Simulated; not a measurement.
# TaRu: energy over volume and magnetic moment, part 2 of 2

A grid of calculations on TaRu (P4/mmm, No. 123; 2 atoms in the cell), to see where the energy is lowest and how it rises around there.

DFT PBEsol, scalar-relativistic, plane waves, PAW. Earlier steps stand in the parts before.

### Step 6. The run at (12.70 Å³, 1.20 μB)

File input.yaml:

```yaml
crystal:
  lattice:
    - [2.8299186167, 0.0, 0.0]
    - [0.0, 2.8299186167, 0.0]
    - [0.0, 0.0, 3.170405469]
  atoms:
    - { symbol: Ta, position: [0.5, 0.5, 0.5] }
    - { symbol: Ru, position: [0.0, 0.0, 0.0], spin: 1.2 }
basis:
  ecutwfc: 420
kpoints:
  mp_grid: { grid: [16, 16, 14] }
hamiltonian:
  xc: pbesol
scf:
  occupations: { method: gaussian, width: 0.15 }
  lower_state_search: "off"
output:
  forces: true
  stress: true
  eigenvalues: true
  populations: true
magnetization:
  spin_polarized: true
  initial_magnetization: 1.2
  spin_locking: { lock_magnetization: hard }
```

Command:

```bash
dft run input.yaml --threads 2 --pin off --max-ram 4096MiB --backend cpu --events-out ev --progress --plain --runs-dir out
```

The program printed, cut to the lines that bear on the results:

```text
Warning: output.stress: scf.convergence.dr2_threshold = 1e-7 eV (the SCF's general default) is looser than the 2e-10 eV advised for a printed stress (1e-10 eV for each atom of the cell: 2). What an SCF threshold leaves in a stress goes as its square root, and in the free energy as the [...]
Warning: RAYON_NUM_THREADS=2 ignored (pool sized by the plan → 2); use --threads N
[...]
Pseudopotentials: kind: paw
Pseudopotential: Ta, paw, valence charge 13, recommended cutoff 420 eV (normal), Ta.paw
Pseudopotential: Ru, paw, valence charge 16, recommended cutoff 420 eV (normal), Ru.paw
[...]
--- Stress (GPa, compression-positive) ---
       84.068413       0.000000       0.000000
        0.000000      84.068413       0.000000
        0.000000       0.000000      86.501075
  P = ⅓ Tr σ = 84.8793 GPa (848.793 kbar)
--- Band table (eV; the first three rows and the last of 720) ---
  k-point 0 ↑: bands = ["-46.1311", "-40.6077", "-16.3385", "-16.0955", "-16.0955", "-7.1961", "-6.9033", "-6.9033", "17.3735", "19.1366", "19.4920", "23.9485", "23.9485", "25.2406", "27.4038", "29.3689", "32.9260", "33.0830", "33.0830", "35.2031"]
[...]
--- Löwdin populations: 2 sites ---
  site symbol       q [e]    m [muB]
     0     Ta     12.8204     0.6553
     1     Ru     16.0248     0.5050
  spilling = 0.005338 (of n_electrons = 29.000000)
```

It took 10 s on 2 threads of Intel Xeon Platinum 8488C (Sapphire Rapids), shared host; peak memory 0.61 GiB.

### Step 7. Grid point (15.48 Å³, 0.00 μB)

File input.yaml:

```yaml
crystal:
  lattice:
    - [3.0234565505, 0.0, 0.0]
    - [0.0, 3.0234565505, 0.0]
    - [0.0, 0.0, 3.3872292745]
  atoms:
    - { symbol: Ta, position: [0.5, 0.5, 0.5] }
    - { symbol: Ru, position: [0.0, 0.0, 0.0] }
basis:
  ecutwfc: 420
kpoints:
  mp_grid: { grid: [16, 16, 14] }
hamiltonian:
  xc: pbesol
scf:
  occupations: { method: gaussian, width: 0.15 }
  lower_state_search: "off"
output:
  forces: true
  stress: true
  eigenvalues: true
```

Command:

```bash
dft run input.yaml --threads 2 --pin off --max-ram 4096MiB --backend cpu --events-out ev --progress --plain --runs-dir out
```

The program printed, cut to the lines that bear on the results:

```text
[...]
SCF converged after 6 iterations
Free energy (F): -15623.598519 eV
[...]
E sigma→0 (E₀):  -15623.587856 eV
Entropy (-TS):   -0.021327 eV (-10.663 meV/atom)
Fermi energy:    21.763233 eV
[...]
--- Forces (eV/Å), atoms counted from 1 ---
  atom   1  Ta     0.00000000     0.00000000     0.00000000
  atom   2  Ru    -0.00000000     0.00000000     0.00000000
[...]
--- Stress (GPa, compression-positive) ---
        0.185376       0.000000       0.000000
        0.000000       0.185376       0.000000
        0.000000       0.000000       0.059647
  P = ⅓ Tr σ = 0.1435 GPa (1.435 kbar)
--- Band table (eV; the first three rows and the last of 360) ---
  k-point 0: bands = ["-51.1020", "-46.5092", "-21.1393", "-21.0753", "-21.0753", "-12.9496", "-12.7933", "-12.7933", "12.9939", "15.7482", "15.9998", "19.3566", "19.3566", "20.3088", "22.1582", "23.6432", "26.2452", "26.3698", "26.3698"]
[...]
```

Run time: 4.2 s. Hardware: 2 threads of Intel Xeon Platinum 8488C (Sapphire Rapids), shared host; peak memory 0.52 GiB.

### Step 8. The run at (12.70 Å³, 1.50 μB)

File input.yaml:

```yaml
crystal:
  lattice:
    - [2.8299186167, 0.0, 0.0]
    - [0.0, 2.8299186167, 0.0]
    - [0.0, 0.0, 3.170405469]
  atoms:
    - { symbol: Ta, position: [0.5, 0.5, 0.5] }
    - { symbol: Ru, position: [0.0, 0.0, 0.0], spin: 1.5 }
basis:
  ecutwfc: 420
kpoints:
  mp_grid: { grid: [16, 16, 14] }
hamiltonian:
  xc: pbesol
scf:
  occupations: { method: gaussian, width: 0.15 }
  lower_state_search: "off"
output:
  forces: true
  stress: true
  eigenvalues: true
  populations: true
magnetization:
  spin_polarized: true
  initial_magnetization: 1.5
  spin_locking: { lock_magnetization: hard }
```

Command:

```bash
dft run input.yaml --threads 2 --pin off --max-ram 4096MiB --backend cpu --events-out ev --progress --plain --runs-dir out
```

The program printed, cut to the lines that bear on the results:

```text
[...]
SCF converged after 10 iterations
Stability checked in part: among states of this total moment the steps that led to this state did not find it unstable. No probe was made; neither looks for a lower state of another moment (fixed_total_moment; see scf.lower_state_search)
Magnetization: 1.5000 μB (15.2500 up, 13.7500 down)
Absolute magnetization: 1.5000 μB (∫|ρ↑−ρ↓|, with the PAW one-centre terms)
[...]
--- Band table (eV; the first three rows and the last of 720) ---
  k-point 0 ↑: bands = ["-46.1778", "-40.5746", "-16.3790", "-16.1509", "-16.1509", "-7.1826", "-6.8794", "-6.8794", "17.3297", "19.0854", "19.4405", "23.9109", "23.9109", "25.1860", "27.3658", "29.3285", "32.9202", "33.0701", "33.0701", "35.1651"]
[...]
--- Löwdin populations: 2 sites ---
  site symbol       q [e]    m [muB]
     0     Ta     12.8328     0.7987
     1     Ru     16.0141     0.6496
  spilling = 0.005279 (of n_electrons = 29.000000)
```

Run time: 10 s. Hardware: 2 threads of Intel Xeon Platinum 8488C (Sapphire Rapids), shared host; peak memory 0.62 GiB.

### Step 9. Grid point (14.79 Å³, 0.00 μB)

File input.yaml:

```yaml
crystal:
  lattice:
    - [2.9773975094, 0.0, 0.0]
    - [0.0, 2.9773975094, 0.0]
    - [0.0, 0.0, 3.3356285553]
  atoms:
    - { symbol: Ta, position: [0.5, 0.5, 0.5] }
    - { symbol: Ru, position: [0.0, 0.0, 0.0] }
basis:
  ecutwfc: 420
kpoints:
  mp_grid: { grid: [16, 16, 14] }
hamiltonian:
  xc: pbesol
scf:
  occupations: { method: gaussian, width: 0.15 }
  lower_state_search: "off"
output:
  forces: true
  stress: true
  eigenvalues: true
```

Command:

```bash
dft run input.yaml --threads 2 --pin off --max-ram 4096MiB --backend cpu --events-out ev --progress --plain --runs-dir out
```

The program printed, cut to the lines that bear on the results:

```text
[...]
SCF converged after 6 iterations
Free energy (F): -15623.539044 eV
[...]
E sigma→0 (E₀):  -15623.528713 eV
Entropy (-TS):   -0.020661 eV (-10.330 meV/atom)
Fermi energy:    22.953652 eV
[...]
--- Forces (eV/Å), atoms counted from 1 ---
  atom   1  Ta     0.00000000    -0.00000000    -0.00000000
  atom   2  Ru    -0.00000000     0.00000000     0.00000000
[...]
--- Stress (GPa, compression-positive) ---
       14.263744      -0.000000       0.000000
       -0.000000      14.263744      -0.000000
        0.000000      -0.000000      13.711977
  P = ⅓ Tr σ = 14.0798 GPa (140.798 kbar)
--- Band table (eV; the first three rows and the last of 360) ---
  k-point 0: bands = ["-49.9780", "-45.2109", "-20.0414", "-19.9519", "-19.9519", "-11.6732", "-11.4954", "-11.4954", "13.9517", "16.5405", "16.8133", "20.3928", "20.3928", "21.4139", "23.3514", "24.9401", "27.7137", "27.8525", "27.8525"]
[...]
```

Run time: 3 s. Hardware: 2 threads of Intel Xeon Platinum 8488C (Sapphire Rapids), shared host; peak memory 0.52 GiB.

### Step 10. Point (12.70 Å³, 0.75 μB)

File input.yaml:

```yaml
crystal:
  lattice:
    - [2.8299186167, 0.0, 0.0]
    - [0.0, 2.8299186167, 0.0]
    - [0.0, 0.0, 3.170405469]
  atoms:
    - { symbol: Ta, position: [0.5, 0.5, 0.5] }
    - { symbol: Ru, position: [0.0, 0.0, 0.0], spin: 0.75 }
basis:
  ecutwfc: 420
kpoints:
  mp_grid: { grid: [16, 16, 14] }
hamiltonian:
  xc: pbesol
scf:
  occupations: { method: gaussian, width: 0.15 }
  lower_state_search: "off"
output:
  forces: true
  stress: true
  eigenvalues: true
  populations: true
magnetization:
  spin_polarized: true
  initial_magnetization: 0.75
  spin_locking: { lock_magnetization: hard }
```

Command:

```bash
dft run input.yaml --threads 2 --pin off --max-ram 4096MiB --backend cpu --events-out ev --progress --plain --runs-dir out
```

The program printed, cut to the lines that bear on the results:

```text
[...]
SCF converged after 10 iterations
Stability checked in part: among states of this total moment the steps that led to this state did not find it unstable. No probe was made; neither looks for a lower state of another moment (fixed_total_moment; see scf.lower_state_search)
Magnetization: 0.7500 μB (14.8750 up, 14.1250 down)
Absolute magnetization: 0.7500 μB (∫|ρ↑−ρ↓|, with the PAW one-centre terms)
[...]
  P = ⅓ Tr σ = 83.4465 GPa (834.465 kbar)
--- Band table (eV; the first three rows and the last of 720) ---
  k-point 0 ↑: bands = ["-46.0624", "-40.6299", "-16.2643", "-16.0235", "-16.0235", "-7.1889", "-6.9116", "-6.9116", "17.4404", "19.2188", "19.5728", "24.0066", "24.0066", "25.3028", "27.4792", "29.4510", "32.9448", "33.1190", "33.1190"]
[...]
--- Löwdin populations: 2 sites ---
  site symbol       q [e]    m [muB]
     0     Ta     12.8078     0.4122
     1     Ru     16.0348     0.3142
  spilling = 0.005430 (of n_electrons = 29.000000)
```

Run time: 13 s. Hardware: 2 threads of Intel Xeon Platinum 8488C (Sapphire Rapids), shared host; peak memory 0.59 GiB.

### Step 11. Point (16.88 Å³, 1.35 μB)

File input.yaml:

```yaml
crystal:
  lattice:
    - [3.1115561198, 0.0, 0.0]
    - [0.0, 3.1115561198, 0.0]
    - [0.0, 0.0, 3.4859287051]
  atoms:
    - { symbol: Ta, position: [0.5, 0.5, 0.5] }
    - { symbol: Ru, position: [0.0, 0.0, 0.0], spin: 1.35 }
basis:
  ecutwfc: 420
kpoints:
  mp_grid: { grid: [16, 16, 14] }
hamiltonian:
  xc: pbesol
scf:
  occupations: { method: gaussian, width: 0.15 }
  lower_state_search: "off"
output:
  forces: true
  stress: true
  eigenvalues: true
  populations: true
magnetization:
  spin_polarized: true
  initial_magnetization: 1.35
  spin_locking: { lock_magnetization: hard }
```

Command:

```bash
dft run input.yaml --threads 2 --pin off --max-ram 4096MiB --backend cpu --events-out ev --progress --plain --runs-dir out
```

The program printed, cut to the lines that bear on the results:

```text
Warning: output.stress: scf.convergence.dr2_threshold = 1e-7 eV (the SCF's general default) is looser than the 2e-10 eV advised for a printed stress (1e-10 eV for each atom of the cell: 2). What an SCF threshold leaves in a stress goes as its square root, and in the free energy as the [...]
Warning: RAYON_NUM_THREADS=2 ignored (pool sized by the plan → 2); use --threads N
[...]
[... 3 set-up lines as earlier in the session ...]
[...]
--- Forces (eV/Å), atoms counted from 1 ---
  atom   1  Ta     0.00000000     0.00000000     0.00000000
  atom   2  Ru    -0.00000000    -0.00000000     0.00000000
[...]
--- Stress (GPa, compression-positive) ---
      -17.241603       0.000000       0.000000
        0.000000     -17.241603       0.000000
        0.000000       0.000000     -16.601688
  P = ⅓ Tr σ = -17.0283 GPa (-170.283 kbar)
--- Band table (eV; the first three rows and the last of 720) ---
[... band rows left out ...]
[...]
--- Löwdin populations: 2 sites ---
  site symbol       q [e]    m [muB]
     0     Ta     12.6889     0.6402
     1     Ru     16.0929     0.6576
  spilling = 0.007527 (of n_electrons = 29.000000)
```

Run time: 14 s. Hardware: 2 threads of Intel Xeon Platinum 8488C (Sapphire Rapids), shared host; peak memory 0.65 GiB.

### Step 12. The run at (17.57 Å³, 1.50 μB)

File input.yaml:

```yaml
crystal:
  lattice:
    - [3.1538190781, 0.0, 0.0]
    - [0.0, 3.1538190781, 0.0]
    - [0.0, 0.0, 3.5332766089]
  atoms:
    - { symbol: Ta, position: [0.5, 0.5, 0.5] }
    - { symbol: Ru, position: [0.0, 0.0, 0.0], spin: 1.5 }
basis:
  ecutwfc: 420
kpoints:
  mp_grid: { grid: [16, 16, 14] }
hamiltonian:
  xc: pbesol
scf:
  occupations: { method: gaussian, width: 0.15 }
  lower_state_search: "off"
output:
  forces: true
  stress: true
  eigenvalues: true
  populations: true
magnetization:
  spin_polarized: true
  initial_magnetization: 1.5
  spin_locking: { lock_magnetization: hard }
```

Command:

```bash
dft run input.yaml --threads 2 --pin off --max-ram 4096MiB --backend cpu --events-out ev --progress --plain --runs-dir out
```

The program printed, cut to the lines that bear on the results:

```text
[...]
SCF converged after 11 iterations
Stability checked in part: among states of this total moment the steps that led to this state did not find it unstable. No probe was made; neither looks for a lower state of another moment (fixed_total_moment; see scf.lower_state_search)
Magnetization: 1.5000 μB (15.2500 up, 13.7500 down)
Absolute magnetization: 1.5000 μB (∫|ρ↑−ρ↓|, with the PAW one-centre terms)
[...]
--- Stress (GPa, compression-positive) ---
      -23.639720       0.000000       0.000000
        0.000000     -23.639720       0.000000
        0.000000       0.000000     -22.270410
  P = ⅓ Tr σ = -23.1833 GPa (-231.833 kbar)
--- Band table (eV; the first three rows and the last of 720) ---
[... band rows left out ...]
[...]
--- Löwdin populations: 2 sites ---
  site symbol       q [e]    m [muB]
     0     Ta     12.6821     0.6713
     1     Ru     16.0942     0.7725
  spilling = 0.007716 (of n_electrons = 29.000000)
```

Run time: 13 s. Hardware: 2 threads of Intel Xeon Platinum 8488C (Sapphire Rapids), shared host; peak memory 0.66 GiB.

### Step 13. The run at (16.88 Å³, 1.05 μB)

File input.yaml:

```yaml
crystal:
  lattice:
    - [3.1115561198, 0.0, 0.0]
    - [0.0, 3.1115561198, 0.0]
    - [0.0, 0.0, 3.4859287051]
  atoms:
    - { symbol: Ta, position: [0.5, 0.5, 0.5] }
    - { symbol: Ru, position: [0.0, 0.0, 0.0], spin: 1.05 }
basis:
  ecutwfc: 420
kpoints:
  mp_grid: { grid: [16, 16, 14] }
hamiltonian:
  xc: pbesol
scf:
  occupations: { method: gaussian, width: 0.15 }
  lower_state_search: "off"
output:
  forces: true
  stress: true
  eigenvalues: true
  populations: true
magnetization:
  spin_polarized: true
  initial_magnetization: 1.05
  spin_locking: { lock_magnetization: hard }
```

Command:

```bash
dft run input.yaml --threads 2 --pin off --max-ram 4096MiB --backend cpu --events-out ev --progress --plain --runs-dir out
```

The program printed, cut to the lines that bear on the results:

```text
Warning: output.stress: scf.convergence.dr2_threshold = 1e-7 eV (the SCF's general default) is looser than the 2e-10 eV advised for a printed stress (1e-10 eV for each atom of the cell: 2). What an SCF threshold leaves in a stress goes as its square root, and in the free energy as the [...]
Warning: RAYON_NUM_THREADS=2 ignored (pool sized by the plan → 2); use --threads N
[...]
[... 3 set-up lines as earlier in the session ...]
[...]
--- Forces (eV/Å), atoms counted from 1 ---
  atom   1  Ta     0.00000000    -0.00000000     0.00000000
  atom   2  Ru    -0.00000000     0.00000000     0.00000000
[...]
--- Stress (GPa, compression-positive) ---
      -17.572505       0.000000       0.000000
        0.000000     -17.572505       0.000000
        0.000000       0.000000     -19.127675
  P = ⅓ Tr σ = -18.0909 GPa (-180.909 kbar)
--- Band table (eV; the first three rows and the last of 720) ---
[... band rows left out ...]
[...]
--- Löwdin populations: 2 sites ---
  site symbol       q [e]    m [muB]
     0     Ta     12.6746     0.5115
     1     Ru     16.0980     0.5015
  spilling = 0.007842 (of n_electrons = 29.000000)
```

It took 13 s on 2 threads of Intel Xeon Platinum 8488C (Sapphire Rapids), shared host; peak memory 0.65 GiB.

### Step 14. Energy over the grid

99 points were computed. Energies in meV/atom, from the lowest computed point:

```
total spin moment of the cell, held fixed (μB) ↓, volume per atom (Å³) →  12.70  13.39  14.09  14.79  15.48  16.18  16.88  17.57  18.27
                                                                    1.50    916    605    405    292    248    258    311    397    510
                                                                    1.35    846    538    342    232    191    204    260    350    466
                                                                    1.20    785    481    287    180    142    158    216    308    427
                                                                    1.05    736    434    243    138    102    120    181    275    395
                                                                    0.90    698    398    209    106     72     92    154    250    372
                                                                    0.75    668    370    182     81     49     70    134    231    355
                                                                    0.60    646    348    162     62     31     53    118    217    341
                                                                    0.45    629    333    147     48     17     41    106    206    331
                                                                    0.30    617    321    136     38      8     32     98    198    323
                                                                    0.15    609    315    130     32      2     26     93    193    319
                                                                    0.00    607    312    128     30      0     24     91    191    317
```

On the same grid, absolute magnetic moment (μB per cell):

```tsv
total spin moment of the cell, held fixed (μB) ↓, volume per atom (Å³) →	12.70	13.39	14.09	14.79	15.48	16.18	16.88	17.57	18.27
1.50	1.50	1.50	1.50	1.50	1.50	1.50	1.50	1.50	1.50
1.35	1.35	1.35	1.35	1.35	1.35	1.35	1.35	1.35	1.35
1.20	1.20	1.20	1.20	1.20	1.20	1.20	1.20	1.20	1.20
1.05	1.05	1.05	1.05	1.05	1.05	1.05	1.05	1.05	1.05
0.90	0.90	0.90	0.90	0.90	0.90	0.90	0.90	0.90	0.90
0.75	0.75	0.75	0.75	0.75	0.75	0.75	0.75	0.75	0.75
0.60	0.60	0.60	0.60	0.60	0.60	0.60	0.60	0.60	0.60
0.45	0.45	0.45	0.45	0.45	0.45	0.45	0.45	0.45	0.45
0.30	0.30	0.30	0.30	0.30	0.30	0.30	0.30	0.30	0.30
0.15	0.15	0.15	0.15	0.15	0.15	0.15	0.15	0.15	0.15
0.00	0.00	0.00	0.00	0.00	0.00	0.00	0.00	0.00	0.00
```

### Step 15. Outcome

The summary covers parts 1 to 2. Changes of volume or cell count from the first structure of part 1.

| quantity | value |
| --- | --- |
| relaxed cell | a = 3.023 Å, b = 3.023 Å, c = 3.387 Å, α = 90.00°, β = 90.00°, γ = 90.00° |
| space group (0.01 Å) | P4/mmm (No. 123) |
| volume | 15.48 Å³/atom |
| formation energy (elements from runs with the same settings, not shown) | -0.29 eV/atom |
| lowest point | (15.48 Å³, 0.00 μB) |
| highest computed point | (12.70 Å³, 1.50 μB), 916 meV/atom above the lowest |
| absolute magnetic moment (μB per cell) | 0.00 at (12.70 Å³, 0.00 μB) to 1.50 at (12.70 Å³, 1.50 μB); 0.00 at the lowest point |
| time for all points | 20 min on 2 threads, shared host |

What this shows: Relaxation lowered the volume by 2.0 %. The start is a reported cell, which holds thermal expansion that this zero-temperature run lacks. The lowest computed point is at (15.48 Å³, 0.00 μB). The highest computed point, (12.70 Å³, 1.50 μB), lies 916 meV/atom above the lowest. At every volume the energy is lowest without a moment, so no ferromagnetic state is favoured in this range. The runs treat Ta without spin-orbit coupling.
